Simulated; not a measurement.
Crystal: Eu3Te.

```
Eu Te
1.0
     5.15586    0.00000    0.00000
     0.00000    5.15586    0.00000
     0.00000    0.00000    5.15586
Eu Te
3 1
Cartesian
  2.5779 2.5779 0.0000
  2.5779 0.0000 2.5779
  0.0000 2.5779 2.5779
  0.0000 0.0000 0.0000
```

The cell comes from a database or a generator and needn't be the stable form of this composition.

```yaml
Program: an electronic-structure code
Task: single point
Functional: PBE
Potentials_or_basis: built-in PAW
Cutoff: "420 eV (not typed: the program's choice for these potentials)"
k_mesh: 5 × 5 × 5
Occupations: fermi-dirac, width 0.05 eV
Spin: collinear spin, ferromagnetic start
Starting_moments: "[7.0, 7.0, 7.0, 0.0] μB"
```

On this cell: pressure -0.9 GPa; largest force zero by symmetry; net moment 22.64 μB per cell; site moments Eu +7.20; Te -0.04 μB; band gap on the k mesh none (metal or under the smearing width).

The same run follows on a disturbed copy (atoms moved at random, drawn with an rms of 0.05 Å):

```
Eu Te
1.0
     5.15586    0.00000    0.00000
     0.00000    5.15586    0.00000
     0.00000    0.00000    5.15586
Eu Te
3 1
Direct
  0.49082 0.49937 0.00628
  0.50615 0.99403 0.49077
  0.99555 0.49465 0.50209
  0.98774 0.99012 0.00358
```

**Question.** What does the disturbed cell give?

**Answer.** The energy (extrapolated to zero smearing) moves by +2.5 meV/atom; pressure -0.8 GPa; largest force 0.158 eV/Å; net moment 22.64 μB per cell; site moments Eu +7.17, +7.15, +7.18; Te -0.05 μB; band gap on the k mesh none (metal or under the smearing width).

Forces in eV/Å, atoms in the order of the input:
```
Eu   0.029 -0.047 -0.145
Eu  -0.096  0.025  0.123
Eu   0.009 -0.009  0.030
Te   0.058  0.031 -0.008
```

Caveats: spin-orbit coupling is left out, which moves the levels of the heavy elements; without U or exact exchange the f levels are misplaced, which can close gaps and shift moments and volumes.

Time and hardware: of two timed runs behind this (PBE single point; inputs of 4 atoms), the shorter needed 19 s of wall time and the longer 2.3 min, on 2 threads of Intel Xeon at 2.5 GHz (Skylake/Cascade Lake). Launch command: `dft run input.yaml --threads 2 --pin off --max-ram 5120MiB --backend cpu --events-out ev --progress --plain --runs-dir out`. The hosts were shared, and the program was a development build.
